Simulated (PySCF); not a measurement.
# Changing the system itself: Si²⁺

Aim: change spin, charge, geometry, field or solvent of Si²⁺, one at a time, and compare with the base run.

Program: PySCF 2.14.0. Level of theory: each script names its method and basis. These are calculated values, not measurements.

## (1) The atom

Si²⁺: 1 atom, charge 2, spin multiplicity 1.

## (2) The run that the others are compared with

input.py reads:

```python
from pyscf import gto, dft
from pyscf.prop.polarizability import rhf as pol

mol = gto.M(
    atom='Si 0 0 0',
    basis='sto-3g',
    charge=2,
    spin=0,
    symmetry=True,
    verbose=4,
)
mf = dft.RKS(mol, xc='m06')
mf = mf.density_fit(auxbasis='def2-universal-jkfit')
mf.kernel()
print('polarizability (a.u.)')
print(pol.Polarizability(mf).polarizability().round(4))
mf.dip_moment()
print('orbital energies (hartree):', mf.mo_energy[..., max(0, mol.nelec[1]-3):mol.nelec[0]+3].round(4))
```

Command:

```sh
> OMP_NUM_THREADS=1 python input.py
```

The log of this run is left out.

In short: E(SCF) = -285.171972 Eh, 4 cycles, α(xx, yy, zz) = 11.4, 11.4, 11.4 bohr³.

## (3) Charge +4 (UKS)

Variant 1 changes charge: 2 → 4; SCF type: RKS → UKS.

input.py reads:

```python
from pyscf import gto, dft
from pyscf.prop.polarizability import uhf as pol

mol = gto.M(
    atom='Si 0 0 0',
    basis='sto-3g',
    charge=4,
    spin=0,
    symmetry=True,
    verbose=4,
)
mf = dft.UKS(mol, xc='m06')
mf = mf.density_fit(auxbasis='def2-universal-jkfit')
mf.kernel()
print('polarizability (a.u.)')
print(pol.Polarizability(mf).polarizability().round(4))
mf.dip_moment()
print('orbital energies (hartree):', [e[max(0, n-3):n+3].round(4) for e, n in zip(mf.mo_energy, mol.nelec)])
```

Command:

```sh
> OMP_NUM_THREADS=1 python input.py
```

The log of the run:

```text
[lines on the frontier levels of each cycle are left out]
PySCF version 2.14.0

[INPUT] verbose = 4
[INPUT] num. atoms = 1
[INPUT] num. electrons = 10
[INPUT] charge = 4
[INPUT] spin (= nelec alpha-beta = 2S) = 0
[INPUT] symmetry True subgroup None
[INPUT] Mole.unit = angstrom
[INPUT] Symbol           X                Y                Z      unit          X                Y                Z       unit  Magmom
[INPUT]  1 Si     0.000000000000   0.000000000000   0.000000000000 AA    0.000000000000   0.000000000000   0.000000000000 Bohr   0.0

nuclear repulsion = 0
point group symmetry = SO3
symmetry origin: [0. 0. 0.]
symmetry axis x: [1. 0. 0.]
symmetry axis y: [0. 1. 0.]
symmetry axis z: [0. 0. 1.]
num. orbitals of irrep s+0 = 3
num. orbitals of irrep p-1 = 2
num. orbitals of irrep p+0 = 2
num. orbitals of irrep p+1 = 2
number of shells = 5
number of NR pGTOs = 27
number of NR cGTOs = 9
basis = sto-3g
ecp = {}

******** <class 'pyscf.df.df_jk.DFSymAdaptedUKS'> ********
method = DFSymAdaptedUKS
initial guess = minao
damping factor = 0
level_shift factor = 0
DIIS = <class 'pyscf.scf.diis.CDIIS'>
diis_start_cycle = 1
diis_space = 8
diis_damp = 0
SCF conv_tol = 1e-09
SCF conv_tol_grad = None
SCF max_cycles = 50
direct_scf = False
number electrons alpha = 5  beta = 5
XC library pyscf.dft.libxc version 7.0.0
    S. Lehtola, C. Steigemann, M. J.T. Oliveira, and M. A.L. Marques.,  SoftwareX 7, 1–5 (2018)
XC functionals = m06
    Y. Zhao and D. G. Truhlar.,  Theor. Chem. Acc. 120, 215 (2008)
    Y. Zhao and D. G. Truhlar.,  Theor. Chem. Acc. 120, 215 (2008)
radial grids:
    Treutler-Ahlrichs [JCP 102, 346 (1995); DOI:10.1063/1.469408] (M4) radial grids

becke partition: Becke, JCP 88, 2547 (1988); DOI:10.1063/1.454033
pruning grids: <function nwchem_prune>
grids dens level: 3
symmetrized grids: True
atomic radii adjust function: <function treutler_atomic_radii_adjust>
small_rho_cutoff = 0
Freeze 0 electrons in irreps []
    10 free electrons in irreps s+0 p-1 p+0 p+1
Set gradient conv threshold to 3.16228e-05
tot grids = 19184
******** <class 'pyscf.df.df.DF'> ********
auxbasis = def2-universal-jkfit
init E= -285.63799712453
cycle= 1 E= -282.315195880578  delta_E= 3.32  |g|= 0.302  |ddm|= 1.91
cycle= 2 E= -282.333818019439  delta_E= -0.0186  |g|= 0.0352  |ddm|= 0.113
cycle= 3 E= -282.334083101141  delta_E= -0.000265  |g|= 0.000213  |ddm|= 0.012
cycle= 4 E= -282.334083111019  delta_E= -9.88e-09  |g|= 7.44e-07  |ddm|= 7.34e-05
cycle= 5 E= -282.334083111019  delta_E= -3.41e-13  |g|= 1.97e-08  |ddm|= 2.78e-07
Extra cycle  E= -282.334083111019  delta_E= 2.84e-13  |g|= 2.26e-09  |ddm|= 7.58e-09
converged SCF energy = -282.334083111019  <S^2> = 0  2S+1 = 1
polarizability (a.u.)
Isotropic polarizability 0.0195393298048
Polarizability anisotropy 6.50000678115e-17
[[ 0.0195 -0.      0.    ]
 [-0.      0.0195  0.    ]
 [ 0.      0.      0.0195]]

WARN: System has nonzero charge 4; the dipole moment is origin-dependent.
Location of origin: [0. 0. 0.]

Dipole moment(X, Y, Z, Debye):  0.00000,  0.00000,  0.00000
orbital energies (hartree): [array([-5.5124, -5.5124, -5.5124, -1.8264, -1.5336, -1.5336]), array([-5.5124, -5.5124, -5.5124, -1.8264, -1.5336, -1.5336])]
```

Wall time 0.8 s (1 thread of Intel Xeon 6975P-C, shared host); peak memory 0.16 GiB.

Outcome: E(SCF) = -282.334083 Eh (+77.2229 eV from the base), 5 cycles, α(xx, yy, zz) = 0.0, 0.0, 0.0 bohr³.

## (4) Electric field 0.005 a.u.

Variant 2 changes electric field: none → 0.005 a.u.; point-group symmetry: on → off.

input.py: that of step 2 with these lines changed.

```diff
@@ -8,3 +8,2 @@
     spin=0,
-    symmetry=True,
     verbose=4,
@@ -13,2 +12,7 @@
 mf = mf.density_fit(auxbasis='def2-universal-jkfit')
+field = 0.005  # electric field along z, atomic units
+h = mf.get_hcore() + field*mol.intor('int1e_r')[2]
+mf.get_hcore = lambda *args: h
+e_nuc = mol.energy_nuc() - field*mol.atom_charges() @ mol.atom_coords()[:, 2]
+mf.energy_nuc = lambda *args: e_nuc
 mf.kernel()
```

Command:

```sh
> OMP_NUM_THREADS=1 python input.py
```

The log of the run:

```text
[... 4 set-up lines left out, the same as in an earlier log ...]
[INPUT] num. electrons = 12
[INPUT] charge = 2
[... 1 set-up line left out, the same as in an earlier log ...]
[INPUT] symmetry False subgroup None
[... 11 set-up lines left out, the same as in an earlier log ...]
******** <class 'pyscf.df.df_jk.DFRKS'> ********
method = DFRKS
[... 22 set-up lines left out, the same as in an earlier log ...]
symmetrized grids: False
[... 3 set-up lines left out, the same as in an earlier log ...]
Initial guess from minao.
[... 3 set-up lines left out, the same as in an earlier log ...]
init E= -285.63799712453
  HOMO = -0.392775804761042  LUMO = -0.0161209118670833  gap/eV = 10.24930
cycle= 1 E= -285.168803360985  delta_E= 0.469  |g|= 0.163  |ddm|= 1.28
  HOMO = -1.10314651611465  LUMO = -0.712585393539002  gap/eV = 10.62771
cycle= 2 E= -285.172093769395  delta_E= -0.00329  |g|= 0.0124  |ddm|= 0.07
  HOMO = -1.09960611200177  LUMO = -0.708941820802678  gap/eV = 10.63052
cycle= 3 E= -285.172114059318  delta_E= -2.03e-05  |g|= 0.000158  |ddm|= 0.00614
  HOMO = -1.09959681570054  LUMO = -0.708935530077971  gap/eV = 10.63044
cycle= 4 E= -285.172114083127  delta_E= -2.38e-08  |g|= 8.05e-06  |ddm|= 0.000531
  HOMO = -1.09959578969033  LUMO = -0.708934218967324  gap/eV = 10.63044
cycle= 5 E= -285.172114083137  delta_E= -1.01e-11  |g|= 2.59e-07  |ddm|= 5.92e-06
  HOMO = -1.09959582915279  LUMO = -0.708934266643314  gap/eV = 10.63044
Extra cycle  E= -285.172114083137  delta_E=    0  |g|= 1.91e-08  |ddm|= 1.12e-07
converged SCF energy = -285.172114083137
polarizability (a.u.)
Isotropic polarizability 11.3865903503
Polarizability anisotropy 0.0133200588265
[[11.391  -0.      0.    ]
 [-0.     11.391   0.    ]
 [ 0.      0.     11.3777]]

WARN: System has nonzero charge 2; the dipole moment is origin-dependent.
Location of origin: [0. 0. 0.]

Dipole moment(X, Y, Z, Debye):  0.00000,  0.00000,  0.14477
orbital energies (hartree): [-4.3931 -4.393  -1.0996 -0.7089 -0.7089 -0.7089]
```

Run time: 0.66 s. Hardware: 1 thread of Intel Xeon 6975P-C, shared host.

Outcome: E(SCF) = -285.172114 Eh, 5 cycles, α(xx, yy, zz) = 11.4, 11.4, 11.4 bohr³.

## (5) Electric field -0.01 a.u.

Variant 3 changes electric field: none → -0.01 a.u.; point-group symmetry: on → off.

input.py: that of step 2 with these lines changed.

```diff
@@ -8,3 +8,2 @@
     spin=0,
-    symmetry=True,
     verbose=4,
@@ -13,2 +12,7 @@
 mf = mf.density_fit(auxbasis='def2-universal-jkfit')
+field = -0.01  # electric field along z, atomic units
+h = mf.get_hcore() + field*mol.intor('int1e_r')[2]
+mf.get_hcore = lambda *args: h
+e_nuc = mol.energy_nuc() - field*mol.atom_charges() @ mol.atom_coords()[:, 2]
+mf.energy_nuc = lambda *args: e_nuc
 mf.kernel()
```

Command:

```sh
> OMP_NUM_THREADS=1 python input.py
```

The log of the run:

```text
[... 51 set-up lines left out, the same as in an earlier log ...]
init E= -285.63799712453
  HOMO = -0.3930501616394  LUMO = -0.0161209118670833  gap/eV = 10.25677
cycle= 1 E= -285.169192098946  delta_E= 0.469  |g|= 0.163  |ddm|= 1.29
  HOMO = -1.10315858839596  LUMO = -0.712555924857377  gap/eV = 10.62884
cycle= 2 E= -285.17251766009  delta_E= -0.00333  |g|= 0.0126  |ddm|= 0.0748
  HOMO = -1.09970215130104  LUMO = -0.708926293207448  gap/eV = 10.63355
cycle= 3 E= -285.172540772538  delta_E= -2.31e-05  |g|= 0.000321  |ddm|= 0.00905
  HOMO = -1.09967776395665  LUMO = -0.708917045711418  gap/eV = 10.63314
cycle= 4 E= -285.172540874258  delta_E= -1.02e-07  |g|= 8.79e-06  |ddm|= 0.0011
  HOMO = -1.09967695736779  LUMO = -0.708915785941264  gap/eV = 10.63315
cycle= 5 E= -285.172540874276  delta_E= -1.8e-11  |g|= 2.58e-07  |ddm|= 1.1e-05
  HOMO = -1.0996769922226  LUMO = -0.708915831500436  gap/eV = 10.63315
Extra cycle  E= -285.172540874276  delta_E= -1.14e-13  |g|= 1.97e-08  |ddm|= 1.37e-07
converged SCF energy = -285.172540874276
polarizability (a.u.)
Isotropic polarizability 11.3537602261
Polarizability anisotropy 0.0523793805624
[[11.3712 -0.     -0.    ]
 [-0.     11.3712 -0.    ]
 [-0.     -0.     11.3188]]

WARN: System has nonzero charge 2; the dipole moment is origin-dependent.
Location of origin: [0. 0. 0.]

Dipole moment(X, Y, Z, Debye): -0.00000,  0.00000, -0.28903
orbital energies (hartree): [-4.393  -4.393  -1.0997 -0.7089 -0.7089 -0.7087]
```

It took 0.61 s on 1 thread of Intel Xeon 6975P-C, shared host.

Outcome: E(SCF) = -285.172541 Eh, 5 cycles, α(xx, yy, zz) = 11.4, 11.4, 11.3 bohr³.

## (6) PCM, ε = 32.6

Variant 4 changes solvent: none (gas phase) → PCM, ε = 32.6; step after the SCF: polarizability → analyze.

input.py reads:

```python
from pyscf import gto, dft, solvent

mol = gto.M(
    atom='Si 0 0 0',
    basis='sto-3g',
    charge=2,
    spin=0,
    symmetry=True,
    verbose=4,
)
mf = dft.RKS(mol, xc='m06')
mf = mf.density_fit(auxbasis='def2-universal-jkfit')
mf = solvent.PCM(mf)
mf.with_solvent.eps = 32.6
mf.kernel()
mf.analyze()
print('orbital energies (hartree):', mf.mo_energy[..., max(0, mol.nelec[1]-3):mol.nelec[0]+3].round(4))
```

Command:

```sh
> OMP_NUM_THREADS=1 python input.py
```

The log of the run:

```text
[... 28 set-up lines left out, the same as in an earlier log ...]
******** <class 'pyscf.solvent._attach_solvent.PCMDFSymAdaptedRKS'> ********
method = PCMDFSymAdaptedRKS
[... 25 set-up lines left out, the same as in an earlier log ...]
******** <class 'pyscf.solvent.pcm.PCM'> (In testing) ********
[... 1 set-up line left out, the same as in an earlier log ...]
WARN: PCM is an experimental feature. It is still in testing.
Features and APIs may be changed in the future.
[... 1 set-up line left out, the same as in an earlier log ...]
lebedev_order = 29 (302 grids per sphere)
eps = 32.6
frozen = False
[... 1 set-up line left out, the same as in an earlier log ...]
    12 free electrons in irreps s+0 p-1 p+0 p+1
[... 5 set-up lines left out, the same as in an earlier log ...]
PCM E_diel = -0.00600164784112172
Solvent Energy = -0.00600164784112172
init E= -285.643998772371
HOMO (s+0) = -0.343261022709918  LUMO (p+0) = 0.0332985977787557  gap/eV = 10.24671
PCM E_diel = -0.40720397706229
Solvent Energy = -0.40720397706229
cycle= 1 E= -285.575877358859  delta_E= 0.0681  |g|= 0.163  |ddm|= 1.28
HOMO (s+0) = -0.696041721818085  LUMO (p+0) = -0.305525301932188  gap/eV = 10.62649
PCM E_diel = -0.40720304693907
Solvent Energy = -0.40720304693907
cycle= 2 E= -285.579155364586  delta_E= -0.00328  |g|= 0.0124  |ddm|= 0.0684
HOMO (s+0) = -0.692474365570385  LUMO (p-1) = -0.301877937648721  gap/eV = 10.62867
PCM E_diel = -0.407203108047456
Solvent Energy = -0.407203108047456
cycle= 3 E= -285.579174761546  delta_E= -1.94e-05  |g|= 4.03e-05  |ddm|= 0.00487
HOMO (s+0) = -0.692471821440343  LUMO (p-1) = -0.301874864402398  gap/eV = 10.62868
PCM E_diel = -0.40720310814056
Solvent Energy = -0.40720310814056
cycle= 4 E= -285.579174761693  delta_E= -1.47e-10  |g|= 2.16e-05  |ddm|= 7.38e-06
HOMO (s+0) = -0.692468409211439  LUMO (p+1) = -0.30187083065515  gap/eV = 10.62870
PCM E_diel = -0.40720310825629
Solvent Energy = -0.40720310825629
Extra cycle  E= -285.579174761752  delta_E= -5.89e-11  |g|= 1.59e-06  |ddm|= 9.17e-06
converged SCF energy = -285.579174761752
**** SCF Summaries ****
Total Energy =                        -285.579174761751915
Nuclear Repulsion Energy =               0.000000000000000
One-electron Energy =                 -385.900746205371775
Two-electron Energy =                  100.728774551876143
Two-electron Coulomb Energy =          120.817191861314129
DFT Exchange-Correlation Energy =      -20.088417309437979
HOMO-LUMO gap [eV] =                    10.628701488572435
Wave-function symmetry id = 0
occupancy for each irrep:    s+0  p-1  p+0  p+1
                               3    1    1    1
**** MO energy ****
MO #1 (s+0 #1), energy= -66.138323443164 occ= 2
MO #2 (s+0 #2), energy= -5.69210601304674 occ= 2
MO #3 (p-1 #1), energy= -3.9859092250493 occ= 2
MO #4 (p+0 #1), energy= -3.9859092250493 occ= 2
MO #5 (p+1 #1), energy= -3.9859092250493 occ= 2
MO #6 (s+0 #3), energy= -0.692468409211439 occ= 2
MO #7 (p-1 #2), energy= -0.301870830655149 occ= 0
MO #8 (p+0 #2), energy= -0.301870830655149 occ= 0
MO #9 (p+1 #2), energy= -0.30187083065515 occ= 0
 ** Mulliken pop on meta-lowdin orthogonal AOs  **
 ** Mulliken pop  **
pop of  0 Si 1s           2.00000
pop of  0 Si 2s           2.00000
pop of  0 Si 3s           2.00000
pop of  0 Si 2px          1.99951
pop of  0 Si 2py          1.99951
pop of  0 Si 2pz          1.99951
pop of  0 Si 3px          0.00049
pop of  0 Si 3py          0.00049
pop of  0 Si 3pz          0.00049
 ** Mulliken atomic charges  **
charge of    0Si =      2.00000

WARN: System has nonzero charge 2; the dipole moment is origin-dependent.
Location of origin: [0. 0. 0.]

Dipole moment(X, Y, Z, Debye):  0.00000,  0.00000,  0.00000
orbital energies (hartree): [-3.9859 -3.9859 -0.6925 -0.3019 -0.3019 -0.3019]
```

It took 0.61 s on 1 thread of Intel Xeon 6975P-C, shared host.

This run: E(SCF) = -285.579175 Eh (-11.0806 eV from the base), 4 cycles.

## (7) All runs together

```
                      run  E(SCF) (hartree)  from base (eV)  cycles  gap (eV)
                     base       -285.171972               0       4     10.63
          charge +4 (UKS)       -282.334083        +77.2229       5    100.30
electric field 0.005 a.u.       -285.172114  not comparable       5     10.63
electric field -0.01 a.u.       -285.172541  not comparable       5     10.63
            PCM, ε = 32.6       -285.579175        -11.0806       4     10.63
```

What this shows: A continuum solvent with ε = 32.6 lowers the energy by 11.081 eV, a large gain because the system is charged.
